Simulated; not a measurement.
**LaBi2ClO4: from the listed structure to its properties**

The task, for LaBi2ClO4: relax cell and atoms.

Method: DFT PBE+D3(BJ), scalar-relativistic, plane waves, PAW.

**Measured values to compare with.**

“Ultra-fast Oxygen Conduction in Sill\'en Oxychlorides”, 2024, arxiv:2406.07723 reports, for a ceramic of LaBi2ClO4 at 300 K: lattice constant a 3.9863 ± 0.0003 Å; lattice constant c 9.1063 ± 0.0009 Å.

The results are compared with them further down.

### Step 1. The starting structure

Symmetry: P4/mmm, No. 123, tetragonal system. The conventional cell has a = 3.989 Å, b = 3.989 Å, c = 9.333 Å, α = 90.00°, β = 90.00°, γ = 90.00°. Around La (site symmetry 4/mmm) lie 8 O at 2.50 Å. Bi (site symmetry 4mm) has 4 O at 2.27 Å as nearest neighbours. Cl (site symmetry 4/mmm) is surrounded by 8 Bi at 3.50 Å. Around O (site symmetry 2mm) lie 2 Bi at 2.27 Å and 2 La at 2.50 Å.

As a file:

```
CELL_PARAMETERS angstrom
3.98890 0.00000 0.00000
0.00000 3.98890 0.00000
0.00000 0.00000 9.33319
ATOMIC_POSITIONS crystal
La 0.00000 0.00000 0.00000
Bi 0.50000 0.50000 0.27838
Bi 0.50000 0.50000 0.72162
Cl 0.00000 0.00000 0.50000
O 0.00000 0.50000 0.16166
O 0.00000 0.50000 0.83834
O 0.50000 0.00000 0.16166
O 0.50000 0.00000 0.83834
```

Source of the structure: the Materials Project (structure only).

### Step 2. A first look at the start

File input.yaml:

```yaml
crystal:
  lattice:
    - [3.988897, 0.0, 0.0]
    - [0.0, 3.988897, 0.0]
    - [0.0, 0.0, 9.333185]
  atoms:
    - { symbol: La, position: [0.0, 0.0, 0.0] }
    - { symbol: Bi, position: [0.5, 0.5, 0.278377] }
    - { symbol: Bi, position: [0.5, 0.5, 0.721623] }
    - { symbol: Cl, position: [0.0, 0.0, 0.5] }
    - { symbol: O, position: [0.0, 0.5, 0.161656] }
    - { symbol: O, position: [0.0, 0.5, 0.838344] }
    - { symbol: O, position: [0.5, 0.0, 0.161656] }
    - { symbol: O, position: [0.5, 0.0, 0.838344] }
basis:
  ecutwfc: 420
kpoints:
  mp_grid: { grid: [4, 4, 2] }
hamiltonian:
  xc: pbe
  dispersion: d3bj
scf:
  occupations: { method: gaussian, width: 0.1 }
output:
  forces: true
  stress: true
  eigenvalues: true
```

Run with:

```bash
$ dft run input.yaml --threads 2 --pin off --max-ram 5120MiB --backend cpu --events-out ev --progress --plain --runs-dir out
```

The log of the run:

```text
[... 39 lines left out ...]
SCF 1 converged in 7 iterations: F = -34400.410283 eV  dr2 = 6.74e-9
SCF converged after 7 iterations
Free energy (F): -34400.410283 eV
Harris-Foulkes:  -34400.410283 eV  (|F-HF|=1.10e-8)
Internal energy: -34400.410283 eV  (E = F + TS)
E sigma→0 (E₀):  -34400.410283 eV
Fermi energy:    8.463683 eV
--- Per-component energies (eV) ---
  E_band       = -257.830519
  E_kinetic    = 1654.647269
  E_local      = -5595.867367  (includes V_loc(G=0)·N_el)
  E_nonlocal   = 1445.948130
  E_hartree    = 1976.480934
  E_xc         = -845.775958
  E_vxc        = -936.309332  (∫ρ·V_xc dr)
  E_paw        = -28036.197811  (= ΣΔE_a)
  E_vpaw       = -779.218815  (= ΣTr[D̂ρ^β])
  E_aug_tail   = 0.009053  (compensation charges beyond the density's cutoff)
  E_ewald      = -4997.634035
  E_disp       = -2.020500  (pairwise vdW)
  E_smearing   = -0.000000  (= −TS)
  E_closure    = -0.000000  (closes the sum)
  Σ components = -34400.410283   (vs F -34400.410283, Δ=0.00e0)
--- Forces (eV/Å), atoms counted from 1 ---
  atom   1  La    -0.00000000     0.00000000     0.00000000
  atom   2  Bi    -0.00000000     0.00000000    -0.04037506
  atom   3  Bi    -0.00000000     0.00000000     0.04037506
  atom   4  Cl    -0.00000000     0.00000000     0.00000000
  atom   5  O      0.00000000     0.00000000     0.10853550
  atom   6  O      0.00000000     0.00000000    -0.10853550
  atom   7  O      0.00000000     0.00000000     0.10853550
  atom   8  O      0.00000000     0.00000000    -0.10853550
  max |Σ_I F_I| component: 1.39e-17 eV/Å
--- Stress (GPa, compression-positive) ---
       -2.251075       0.000000       0.000000
        0.000000      -2.251075       0.000000
        0.000000       0.000000      -2.292602
  P = ⅓ Tr σ = -2.2649 GPa (-22.649 kbar)
--- Band table (eV; the first three rows and the last of 12) ---
  k-point 0: bands = ["-21.6794", "-14.1459", "-14.1440", "-14.0635", "-14.0526", "-14.0361", "-14.0361", "-14.0328", "-14.0328", "-13.9414", "-13.9412", "-10.0299", "-9.4371", "-7.7944", "-7.6091", "-5.4892", "-5.4216", "-5.4216", "-4.5278", "-0.2122", "0.0063", "3.9396", "3.9396", "4.4112", "4.4112", "5.5605", "5.8796", "6.3864", "6.6995", "6.6995", "6.8301", "6.8301", "6.8987", "7.4467", "7.4467", "7.4507", "9.1343", "11.3293", "13.2107", "13.2107", "13.2274", "13.5120", "13.5120"]
  k-point 1: bands = ["-21.6794", "-14.1456", "-14.1443", "-14.0632", "-14.0528", "-14.0355", "-14.0355", "-14.0334", "-14.0334", "-13.9414", "-13.9412", "-10.0353", "-9.4287", "-7.7944", "-7.6091", "-5.5169", "-5.4216", "-5.4216", "-4.4956", "-0.2780", "0.0623", "3.9039", "3.9039", "4.4652", "4.4652", "5.5633", "5.9471", "6.3707", "6.6530", "6.6530", "6.8590", "6.8590", "6.8941", "7.3137", "7.4369", "7.4369", "9.4404", "10.8890", "13.1655", "13.1655", "13.2274", "13.5457", "13.5541"]
  k-point 2: bands = ["-21.6495", "-14.1274", "-14.1248", "-14.0723", "-14.0683", "-14.0351", "-14.0334", "-14.0319", "-14.0264", "-13.9474", "-13.9471", "-9.6679", "-9.4079", "-8.1848", "-7.8941", "-5.4205", "-5.3892", "-5.0182", "-4.6714", "-0.6374", "-0.3908", "4.0854", "4.1874", "4.2567", "4.4888", "5.4079", "6.0549", "6.3431", "6.3792", "6.5159", "6.6645", "6.7492", "7.0459", "7.2510", "7.2917", "7.6309", "10.6953", "11.7092", "12.1370", "13.1421", "13.1901", "13.2613", "13.3674"]
  k-point 11: bands = ["-21.5602", "-14.1189", "-14.1189", "-14.1159", "-14.1159", "-14.0293", "-14.0188", "-13.9679", "-13.9657", "-13.9538", "-13.9536", "-9.1427", "-9.1427", "-8.3717", "-8.3717", "-5.5574", "-5.2125", "-4.6383", "-4.6383", "-2.1834", "-2.1808", "4.8719", "4.8767", "4.8767", "5.2744", "5.3506", "5.6497", "5.6497", "6.3233", "6.3233", "6.4208", "6.5366", "7.1857", "7.2675", "7.4211", "7.6342", "11.9430", "11.9430", "12.5726", "12.6910", "12.7301", "12.7301", "13.2315"]
```

It took 1.5 s on 2 threads of Intel Xeon 6975P-C (Granite Rapids), shared host; peak memory 0.5 GiB.

The probe gives pressure -2.3 GPa, largest force 0.11 eV/Å, gap on this mesh 1.35 eV. The gap decides the next run's mesh: 8×8×4 points and a smearing of 0.02 eV.

[end of part 1 of 2]
